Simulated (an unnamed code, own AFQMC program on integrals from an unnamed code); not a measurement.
**ZnH (quartet): AFQMC on the coupled-cluster ladder as a fragment species, def2-TZVP**

How near does AFQMC come to the top of the ladder for ZnH (quartet)?

Program: unnamed code, Gaussian basis, and an in-house AFQMC program on its integrals; all values are calculated. Level of theory: def2-TZVP, frozen cores. These are calculated values, not measurements.

Plan: PBE (unrestricted); CCSD(T) on UHF; r2SCAN (unrestricted); PBE0 (unrestricted); CCSDT(Q) on UHF; B3LYP (unrestricted); wB97M-V (unrestricted); B2PLYP (unrestricted); CCSD(T) on UHF; CCSD(T) on UHF; Phaseless AFQMC, CISD trial on UHF; Phaseless AFQMC, single-determinant trial on UHF; Free-projection AFQMC, CISD trial on UHF.

**1. What is computed**

The geometry is a PBE0/def2-SVP stationary point (not a proven minimum).

2 atoms, charge 0, spin multiplicity 4.

Atoms are counted from 1 here; the program's logs count them from 0.

No contacts short enough for the rule that draws bonds.

**2. PBE (unrestricted)**

in.yaml

```yaml
crystal:
  periodic: [false, false, false]
  atoms:
    - {symbol: Zn, position_ang: [0.708547, 0.512790, -0.777835]}
    - {symbol: H, position_ang: [0.148553, 1.316310, 3.092735]}
basis:
  gaussian: {orbitals: def2-TZVP}
magnetization: {spin_polarized: true, initial_magnetization: 3}
hamiltonian: {xc: {name: PBE}}
output: {orbitals: {seedname: orbitals}}
```

On the command line:

```console
dft run in.yaml --threads 1 --pin off --events-out ev --progress --plain --max-ram 8192MiB --backend cpu
```

Output:

```text
Functional definition: PBE
  name "PBE"
  cite "Perdew, Burke & Ernzerhof, Phys. Rev. Lett. 77, 3865 (1996) doi:10.1103/PhysRevLett.77.3865"
  parent pbe
  parameter kappa = 0.804
  parameter beta = 0.06672455060314922
  exchange = pbe_x(kappa = kappa, mu = beta*pi^2/3)
  correlation = pbe_c(beta = beta)
504 factors; their error is unknown
mean field evaluation 1: about -48421.0750 eV, gradient 2.6e1 eV
mean field evaluation 2: about -48417.6353 eV, gradient 6.1e1 eV
mean field evaluation 4: about -48422.1457 eV, gradient 3.3e-1 eV
mean field evaluation 8: about -48422.1380 eV, gradient 3.9e-4 eV
mean field evaluation 16: about -48422.0400 eV, gradient 2.0e0 eV
mean field evaluation 32: about -48422.0774 eV, gradient 1.9e-1 eV
mean field -48422.13798606 eV, -1779.4807492839 hartree, gradient 5.4e-6 eV, S^2 3.751786; 6 other end points of the search recorded, 0 dependent functions left out
reference -48422.13802446 eV, -1779.4807506949 hartree; 17, 14 occupied and 37, 40 virtual orbitals, 504 factors
Total energy: -48422.13802446 eV, -1779.4807506949 hartree
```

Run time: 2.8 s. Hardware: 1 thread of AMD EPYC 7R13 (Zen 3), shared host; peak memory 1.6 GiB.

From the report: ⟨S²⟩ of the determinant 3.752 (pure quartet: 3.75).

**3. CCSD(T) on UHF**

in.yaml: that of step 2 with these lines changed.

```diff
@@ -8,3 +8,2 @@
 magnetization: {spin_polarized: true, initial_magnetization: 3}
-hamiltonian: {xc: {name: PBE}}
-output: {orbitals: {seedname: orbitals}}
+correlation: {method: ccsd_t, electrons: outside_noble_gas, hamiltonian_folder: ham}
```

On the command line:

```console
dft run in.yaml --threads 1 --pin off --events-out ev --progress --plain --max-ram 24576MiB --backend cuda --devices 0, --max-vram 18GiB
```

Output:

```text
Functional definition: HF
  name "HF"
  cite "Fock, Z. Phys. 61, 126 (1930) doi:10.1007/BF01340294"
  parent pbe
  exchange = exact_x
  correlation = 0
457 factors; integrals over basis functions are off by at most 4.1e-4 eV
mean field evaluation 1: about -48387.3007 eV, gradient 3.9e0 eV
mean field evaluation 2: about -48387.3165 eV, gradient 4.0e0 eV
mean field evaluation 4: about -48387.5767 eV, gradient 1.2e0 eV
mean field evaluation 8: about -48387.6043 eV, gradient 2.9e-4 eV
mean field evaluation 16: about -48387.5524 eV, gradient 1.1e0 eV
mean field evaluation 32: about -48380.6445 eV, gradient 6.0e-3 eV
mean field evaluation 64: about -48386.6602 eV, gradient 2.0e1 eV
mean field evaluation 96: about -48387.5726 eV, gradient 3.7e-1 eV
mean field evaluation 128: about -48387.5329 eV, gradient 2.9e-1 eV
mean field evaluation 160: about -48380.6467 eV, gradient 7.1e-4 eV
mean field evaluation 192: about -48380.5907 eV, gradient 1.6e-1 eV
mean field evaluation 224: about -48380.4963 eV, gradient 3.6e0 eV
mean field evaluation 256: about -48387.5274 eV, gradient 4.4e-4 eV
mean field evaluation 288: about -48378.0199 eV, gradient 5.2e-3 eV
mean field evaluation 320: about -48377.7113 eV, gradient 2.1e-2 eV
mean field evaluation 352: about -48380.5627 eV, gradient 3.7e0 eV
mean field evaluation 384: about -48380.3824 eV, gradient 1.5e-1 eV
mean field evaluation 416: about -48378.0070 eV, gradient 1.5e-2 eV
mean field -48387.60432533 eV, -1778.2116606597 hartree, gradient 5.0e-6 eV, S^2 3.752168; 13 other end points of the search recorded, 0 dependent functions left out
determinant -48387.60432533 eV, -1778.2116606597 hartree, with singles and doubles -48396.79084395 eV, -1778.5492589921 hartree
determinant -48387.52735352 eV, -1778.2088319978 hartree, with singles and doubles -48396.71990937 eV, -1778.5466521942 hartree
determinant -48380.64669796 eV, -1777.9559725700 hartree, with singles and doubles -48389.09732128 eV, -1778.2665272488 hartree
determinant -48380.64668114 eV, -1777.9559719517 hartree, with singles and doubles -48389.09492985 eV, -1778.2664393655 hartree
determinant -48380.59234028 eV, -1777.9539749622 hartree, with singles and doubles -48389.04845965 eV, -1778.2647316172 hartree
determinant -48387.60432533 eV, -1778.2116606597 hartree, with singles and doubles -48396.79199668 eV, -1778.5493013542 hartree
determinant -48387.52735352 eV, -1778.2088319978 hartree, with singles and doubles -48396.72108347 eV, -1778.5466953419 hartree
9 core orbitals not correlated: weight in the atoms' cores, before any rotation towards them, 1.000 or more for the frozen orbitals, at most 0.000 for the correlated occupied ones
reference -48387.60432533 eV, -1778.2116606597 hartree; 8, 5 occupied and 37, 40 virtual orbitals, 457 factors
second order -10.09364876 eV of doubles, -0.00000000 eV of singles
cycle   1  -9.18767214 eV  change   -7.9e-7 eV  update   4.2e-6
perturbative correction -0.17320473 eV, -0.0063651563 hartree
Total energy: -48396.96520220 eV, -1778.5556665396 hartree
```

Wall time 7 s (1 × NVIDIA H100 80GB HBM3 with 1 thread of AMD EPYC 7R13 (Zen 3), shared host); peak host memory 1.6 GiB.

From the report: ⟨S²⟩ of the determinant 3.752 (pure quartet: 3.75); correlation -9.3609 eV; T1 0.012; largest double amplitude 0.04.

This run also writes the integrals to the folder ham.

**4. r2SCAN (unrestricted)**

in.yaml: that of step 3 with these lines changed.

```diff
@@ -8,2 +8,2 @@
 magnetization: {spin_polarized: true, initial_magnetization: 3}
-correlation: {method: ccsd_t, electrons: outside_noble_gas, hamiltonian_folder: ham}
+hamiltonian: {xc: {name: r2SCAN}}
```

On the command line:

```console
dft run in.yaml --threads 1 --pin off --events-out ev --progress --plain --max-ram 8192MiB --backend cpu
```

Output:

```text
Functional definition: r2SCAN
  name "r2SCAN"
  cite "Furness, Kaplan, Ning, Perdew & Sun, J. Phys. Chem. Lett. 11, 8208 (2020) doi:10.1021/acs.jpclett.0c02405"
  cite "Furness, Kaplan, Ning, Perdew & Sun, J. Phys. Chem. Lett. 11, 9248 (2020) doi:10.1021/acs.jpclett.0c03077"
  parent r2scan
  parameter k0 = 0.174
  parameter k1 = 0.065
  parameter a1 = 4.9479
  exchange = r2scan_x(k0 = k0, k1 = k1, a1 = a1)
  correlation = r2scan_c
504 factors; their error is unknown
mean field evaluation 1: about -48428.5278 eV, gradient 1.9e1 eV
mean field evaluation 2: about -48426.9548 eV, gradient 4.2e1 eV
mean field evaluation 4: about -48429.1031 eV, gradient 2.0e-1 eV
mean field evaluation 8: about -48429.0931 eV, gradient 4.6e-4 eV
mean field evaluation 16: about -48428.9794 eV, gradient 2.4e0 eV
mean field evaluation 32: about -48429.0358 eV, gradient 2.3e-1 eV
mean field -48429.09312568 eV, -1779.7363459503 hartree, gradient 6.8e-6 eV, S^2 3.753161; 6 other end points of the search recorded, 0 dependent functions left out
reference -48429.09314178 eV, -1779.7363465419 hartree; 17, 14 occupied and 37, 40 virtual orbitals, 504 factors
Total energy: -48429.09314178 eV, -1779.7363465419 hartree
```

Wall time 6.5 s (1 thread of AMD EPYC 7R13 (Zen 3), shared host); peak memory 1.6 GiB.

From the report: ⟨S²⟩ of the determinant 3.753 (pure quartet: 3.75).

**5. PBE0 (unrestricted)**

in.yaml: that of step 4 with these lines changed.

```diff
@@ -8,2 +8,3 @@
 magnetization: {spin_polarized: true, initial_magnetization: 3}
-hamiltonian: {xc: {name: r2SCAN}}
+hamiltonian: {xc: {name: PBE0}}
+output: {orbitals: {seedname: orbitals}}
```

Same command.

Output:

```text
Functional definition: PBE0
  name "PBE0"
  cite "Adamo & Barone, J. Chem. Phys. 110, 6158 (1999) doi:10.1063/1.478522"
  cite "Perdew, Burke & Ernzerhof, Phys. Rev. Lett. 77, 3865 (1996) doi:10.1103/PhysRevLett.77.3865"
  parent pbe
  parameter a = 0.25
  parameter kappa = 0.804
  parameter beta = 0.06672455060314922
  exchange = (1 - a)*pbe_x(kappa = kappa, mu = beta*pi^2/3) + a*exact_x
  correlation = pbe_c(beta = beta)
457 factors; integrals over basis functions are off by at most 4.1e-4 eV
mean field evaluation 1: about -48422.4348 eV, gradient 1.4e1 eV
mean field evaluation 2: about -48421.8650 eV, gradient 2.8e1 eV
mean field evaluation 4: about -48422.8024 eV, gradient 1.8e-1 eV
mean field evaluation 8: about -48422.8644 eV, gradient 5.7e-3 eV
mean field evaluation 16: about -48422.8644 eV, gradient 4.8e-5 eV
mean field evaluation 32: about -48422.7990 eV, gradient 6.8e-4 eV
mean field -48422.86438336 eV, -1779.5074438923 hartree, gradient 4.9e-6 eV, S^2 3.751652; 6 other end points of the search recorded, 0 dependent functions left out
reference -48422.86441215 eV, -1779.5074449503 hartree; 17, 14 occupied and 37, 40 virtual orbitals, 457 factors
Total energy: -48422.86441215 eV, -1779.5074449503 hartree
```

It took 3.7 s on 1 thread of AMD EPYC 7R13 (Zen 3), shared host; peak memory 1.6 GiB.

From the report: ⟨S²⟩ of the determinant 3.752 (pure quartet: 3.75).

**6. CCSDT(Q) on UHF**

in.yaml: that of step 5 with these lines changed.

```diff
@@ -8,3 +8,2 @@
 magnetization: {spin_polarized: true, initial_magnetization: 3}
-hamiltonian: {xc: {name: PBE0}}
-output: {orbitals: {seedname: orbitals}}
+correlation: {method: ccsdt_q, electrons: outside_noble_gas}
```

On the command line:

```console
dft run in.yaml --threads 1 --pin off --events-out ev --progress --plain --max-ram 24576MiB --backend cuda --devices 0, --max-vram 18GiB
```

Output:

```text
Functional definition: HF
  name "HF"
  cite "Fock, Z. Phys. 61, 126 (1930) doi:10.1007/BF01340294"
  parent pbe
  exchange = exact_x
  correlation = 0
733 factors; integrals over basis functions are off by at most 2.3e-7 eV
mean field evaluation 1: about -48387.3261 eV, gradient 3.9e0 eV
mean field evaluation 2: about -48387.3286 eV, gradient 3.9e0 eV
mean field evaluation 4: about -48387.5782 eV, gradient 1.1e0 eV
mean field evaluation 8: about -48387.6044 eV, gradient 2.6e-4 eV
mean field evaluation 16: about -48387.5756 eV, gradient 1.1e0 eV
mean field evaluation 32: about -48380.6590 eV, gradient 6.1e-3 eV
mean field evaluation 64: about -48386.6611 eV, gradient 2.0e1 eV
mean field evaluation 96: about -48387.5970 eV, gradient 2.5e-1 eV
mean field evaluation 128: about -48387.5329 eV, gradient 2.9e-1 eV
mean field evaluation 160: about -48380.6467 eV, gradient 1.5e-3 eV
mean field evaluation 192: about -48380.5918 eV, gradient 2.0e-1 eV
mean field evaluation 224: about -48380.6542 eV, gradient 1.1e0 eV
mean field evaluation 256: about -48387.6126 eV, gradient 7.0e-2 eV
mean field evaluation 288: about -48377.9600 eV, gradient 3.9e-1 eV
mean field evaluation 320: about -48377.3899 eV, gradient 4.6e0 eV
mean field evaluation 352: about -48380.6467 eV, gradient 3.0e-3 eV
mean field evaluation 384: about -48387.6152 eV, gradient 3.8e-1 eV
mean field -48387.60436013 eV, -1778.2116619384 hartree, gradient 1.0e-6 eV, S^2 3.752168; 13 other end points of the search recorded, 0 dependent functions left out
determinant -48387.60436013 eV, -1778.2116619384 hartree, with singles and doubles -48396.79088882 eV, -1778.5492606410 hartree
determinant -48387.52738251 eV, -1778.2088330632 hartree, with singles and doubles -48396.71994813 eV, -1778.5466536187 hartree
determinant -48380.64671802 eV, -1777.9559733072 hartree, with singles and doubles -48389.09735733 eV, -1778.2665285737 hartree
determinant -48380.64670132 eV, -1777.9559726932 hartree, with singles and doubles -48389.09496584 eV, -1778.2664406882 hartree
determinant -48380.59235731 eV, -1777.9539755879 hartree, with singles and doubles -48389.04849214 eV, -1778.2647328110 hartree
determinant -48387.60436013 eV, -1778.2116619384 hartree, with singles and doubles -48396.79204154 eV, -1778.5493030026 hartree
determinant -48387.52738251 eV, -1778.2088330632 hartree, with singles and doubles -48396.72112237 eV, -1778.5466967712 hartree
9 core orbitals not correlated: weight in the atoms' cores, before any rotation towards them, 1.000 or more for the frozen orbitals, at most 0.000 for the correlated occupied ones
reference -48387.60436013 eV, -1778.2116619384 hartree; 8, 5 occupied and 37, 40 virtual orbitals, 733 factors
second order -10.09366187 eV of doubles, -0.00000000 eV of singles
cycle   1  -8.82689403 eV  change     1.3e0 eV  update   8.7e-2
cycle   2  -9.22577683 eV  change   -4.0e-1 eV  update   5.9e-2
cycle   3  -9.36145358 eV  change   -1.4e-1 eV  update   1.4e-2
cycle   4  -9.35741714 eV  change    4.0e-3 eV  update   7.0e-3
cycle   5  -9.34871807 eV  change    8.7e-3 eV  update   3.6e-3
cycle   6  -9.34867671 eV  change    4.1e-5 eV  update   2.1e-3
cycle   7  -9.35112296 eV  change   -2.4e-3 eV  update   1.1e-3
cycle   8  -9.35294334 eV  change   -1.8e-3 eV  update   5.3e-4
cycle   9  -9.35263907 eV  change    3.0e-4 eV  update   2.2e-4
cycle  10  -9.35242962 eV  change    2.1e-4 eV  update   1.0e-4
cycle  11  -9.35228997 eV  change    1.4e-4 eV  update   4.2e-5
cycle  12  -9.35226134 eV  change    2.9e-5 eV  update   2.2e-5
cycle  13  -9.35224298 eV  change    1.8e-5 eV  update   1.4e-5
cycle  14  -9.35225729 eV  change   -1.4e-5 eV  update   5.7e-6
cycle  15  -9.35226231 eV  change   -5.0e-6 eV  update   3.3e-6
cycle  16  -9.35226104 eV  change    1.3e-6 eV  update   1.5e-6
perturbative correction 0.00008852 eV, 0.0000032531 hartree
Total energy: -48396.95653265 eV, -1778.5553479395 hartree
```

Wall time 9 s (1 × NVIDIA H100 80GB HBM3 with 1 thread of AMD EPYC 7R13 (Zen 3), shared host); peak host memory 1.6 GiB.

From the report: ⟨S²⟩ of the determinant 3.752 (pure quartet: 3.75); correlation -9.3522 eV; T1 0.011; largest double amplitude 0.04.

**7. B3LYP (unrestricted)**

in.yaml: that of step 6 with these lines changed.

```diff
@@ -8,2 +8,2 @@
 magnetization: {spin_polarized: true, initial_magnetization: 3}
-correlation: {method: ccsdt_q, electrons: outside_noble_gas}
+hamiltonian: {xc: {name: B3LYP}}
```

On the command line:

```console
dft run in.yaml --threads 1 --pin off --events-out ev --progress --plain --max-ram 8192MiB --backend cpu
```

Output:

```text
Functional definition: B3LYP
  name "B3LYP"
  cite "Stephens, Devlin, Chabalowski & Frisch, J. Phys. Chem. 98, 11623 (1994) doi:10.1021/j100096a001"
  cite "Becke, Phys. Rev. A 38, 3098 (1988) doi:10.1103/PhysRevA.38.3098"
  cite "Lee, Yang & Parr, Phys. Rev. B 37, 785 (1988) doi:10.1103/PhysRevB.37.785"
  cite "Vosko, Wilk & Nusair, Can. J. Phys. 58, 1200 (1980) doi:10.1139/p80-159"
  parameter a0 = 0.2
  parameter ax = 0.72
  parameter ac = 0.81
  exchange = (1 - a0 - ax)*slater_x + ax*b88_x + a0*exact_x
  correlation = (1 - ac)*vwn_rpa_c + ac*lyp_c
457 factors; integrals over basis functions are off by at most 4.1e-4 eV
mean field evaluation 1: about -48430.3588 eV, gradient 1.7e1 eV
mean field evaluation 2: about -48429.3601 eV, gradient 3.5e1 eV
mean field evaluation 4: about -48430.8483 eV, gradient 1.6e-1 eV
mean field evaluation 8: about -48430.9274 eV, gradient 5.8e-3 eV
mean field evaluation 16: about -48430.9274 eV, gradient 4.2e-5 eV
mean field evaluation 32: about -48430.8536 eV, gradient 6.1e-4 eV
mean field evaluation 64: about -48430.9274 eV, gradient 3.2e-6 eV
mean field -48430.92740957 eV, -1779.8037546400 hartree, gradient 3.2e-6 eV, S^2 3.750939; 6 other end points of the search recorded, 0 dependent functions left out
reference -48430.92761743 eV, -1779.8037622789 hartree; 17, 14 occupied and 37, 40 virtual orbitals, 457 factors
Total energy: -48430.92761743 eV, -1779.8037622789 hartree
```

It took 3.4 s on 1 thread of AMD EPYC 7R13 (Zen 3), shared host; peak memory 1.6 GiB.

From the report: ⟨S²⟩ of the determinant 3.751 (pure quartet: 3.75).

**8. wB97M-V (unrestricted)**

in.yaml: that of step 7 with these lines changed.

```diff
@@ -8,2 +8,3 @@
 magnetization: {spin_polarized: true, initial_magnetization: 3}
-hamiltonian: {xc: {name: B3LYP}}
+hamiltonian: {xc: {name: wB97M-V}}
+output: {orbitals: {seedname: orbitals}}
```

Same command.

Output:

```text
Functional definition: wB97M-V
  name "wB97M-V"
  cite "Mardirossian & Head-Gordon, J. Chem. Phys. 144, 214110 (2016) doi:10.1063/1.4952647"
  cite "Becke, J. Chem. Phys. 107, 8554 (1997) doi:10.1063/1.475007"
  cite "Vydrov & Van Voorhis, J. Chem. Phys. 133, 244103 (2010) doi:10.1063/1.3521275"
  # Of w^i u^j: cxij and so on, Table III.
  parameter omega = 0.3/bohr
  parameter cx = 0.15
  parameter cx01 = 1.007
  parameter cx10 = 0.259
  parameter css00 = 0.443
  parameter css04 = -1.437
  parameter css10 = -4.535
  parameter css20 = -3.390
  parameter css43 = 4.278
  parameter cos00 = 1.000
  parameter cos10 = 1.358
  parameter cos20 = 2.924
  parameter cos21 = -8.812
  parameter cos60 = -1.390
  parameter cos61 = 9.142
  parameter b = 6.0
  parameter c = 0.01
  gx(w, u) = 1 - cx + cx01*u + cx10*w
  gss(w, u) = css00 + css04*u^4 + css10*w + css20*w^2 + css43*w^4*u^3
  gos(w, u) = cos00 + cos10*w + (cos20 + cos21*u)*w^2 + (cos60 + cos61*u)*w^6
  exchange = spin_sum(e_x_unif_sr(omega)*gx(b97_w, b97_u_x)) + cx*exact_x_sr(omega) + exact_x_lr(omega)
  correlation = spin_sum(e_c_pw_mod_same_spin*gss(b97_w, b97_u_same))
      + integral(e_c_pw_mod_opposite_spin*gos(b97_w_opposite, b97_u_opposite)) + vv10(b, c)
457 factors; integrals over basis functions are off by at most 4.1e-4 eV
101 factors; integrals over basis functions are off by at most 4.4e-5 eV
mean field evaluation 1: about -48426.0761 eV, gradient 1.4e1 eV
mean field evaluation 2: about -48425.9661 eV, gradient 2.3e1 eV
mean field evaluation 4: about -48426.5634 eV, gradient 5.1e-1 eV
mean field evaluation 8: about -48426.6275 eV, gradient 2.3e-2 eV
mean field evaluation 16: about -48426.6275 eV, gradient 6.1e-5 eV
mean field evaluation 32: about -48426.5959 eV, gradient 5.6e-1 eV
mean field -48426.62754629 eV, -1779.6457375790 hartree, gradient 2.8e-6 eV, S^2 3.750792; 1 other end points of the search recorded, 0 dependent functions left out
reference -48426.62758189 eV, -1779.6457388872 hartree; 17, 14 occupied and 37, 40 virtual orbitals, 457 factors
Total energy: -48426.62758189 eV, -1779.6457388872 hartree
```

It took 7 s on 1 thread of AMD EPYC 7R13 (Zen 3), shared host; peak memory 1.6 GiB.

From the report: ⟨S²⟩ of the determinant 3.751 (pure quartet: 3.75).

**9. B2PLYP (unrestricted)**

in.yaml: that of step 8 with these lines changed.

```diff
@@ -8,3 +8,3 @@
 magnetization: {spin_polarized: true, initial_magnetization: 3}
-hamiltonian: {xc: {name: wB97M-V}}
-output: {orbitals: {seedname: orbitals}}
+hamiltonian: {xc: {name: B2PLYP}}
+correlation: {electrons: outside_noble_gas}
```

The command is unchanged.

Output:

```text
Functional definition: B2PLYP
  name "B2PLYP"
  cite "Grimme, J. Chem. Phys. 124, 034108 (2006) doi:10.1063/1.2148954"
  cite "Becke, Phys. Rev. A 38, 3098 (1988) doi:10.1103/PhysRevA.38.3098"
  cite "Lee, Yang & Parr, Phys. Rev. B 37, 785 (1988) doi:10.1103/PhysRevB.37.785"
  parameter a = 0.53
  parameter c = 0.27
  exchange = (1 - a)*b88_x + a*exact_x
  correlation = (1 - c)*lyp_c + c*(mp2_os + mp2_ss)
457 factors; integrals over basis functions are off by at most 4.1e-4 eV
mean field evaluation 1: about -48417.6649 eV, gradient 8.6e0 eV
mean field evaluation 2: about -48417.7868 eV, gradient 8.6e0 eV
mean field evaluation 4: about -48418.0234 eV, gradient 9.6e-1 eV
mean field evaluation 8: about -48418.0321 eV, gradient 3.9e-2 eV
mean field evaluation 16: about -48418.0321 eV, gradient 7.4e-6 eV
mean field evaluation 32: about -48418.0298 eV, gradient 1.5e-1 eV
mean field -48418.03212679 eV, -1779.3298617386 hartree, gradient 7.4e-6 eV, S^2 3.751125; 2 other end points of the search recorded, 0 dependent functions left out
9 core orbitals not correlated: weight in the atoms' cores, before any rotation towards them, 1.000 or more for the frozen orbitals, at most 0.000 for the correlated occupied ones
reference -48418.03225892 eV, -1779.3298665943 hartree; 8, 5 occupied and 37, 40 virtual orbitals, 457 factors
second order -11.84909309 eV of doubles, -0.00000000 eV of singles
Total energy: -48421.23151405 eV, -1779.4474370520 hartree
```

Run time: 2.1 s. Hardware: 1 thread of AMD EPYC 7R13 (Zen 3), shared host; peak memory 1.6 GiB.

From the report: ⟨S²⟩ of the determinant 3.751 (pure quartet: 3.75).

[end of part 1 of 2]
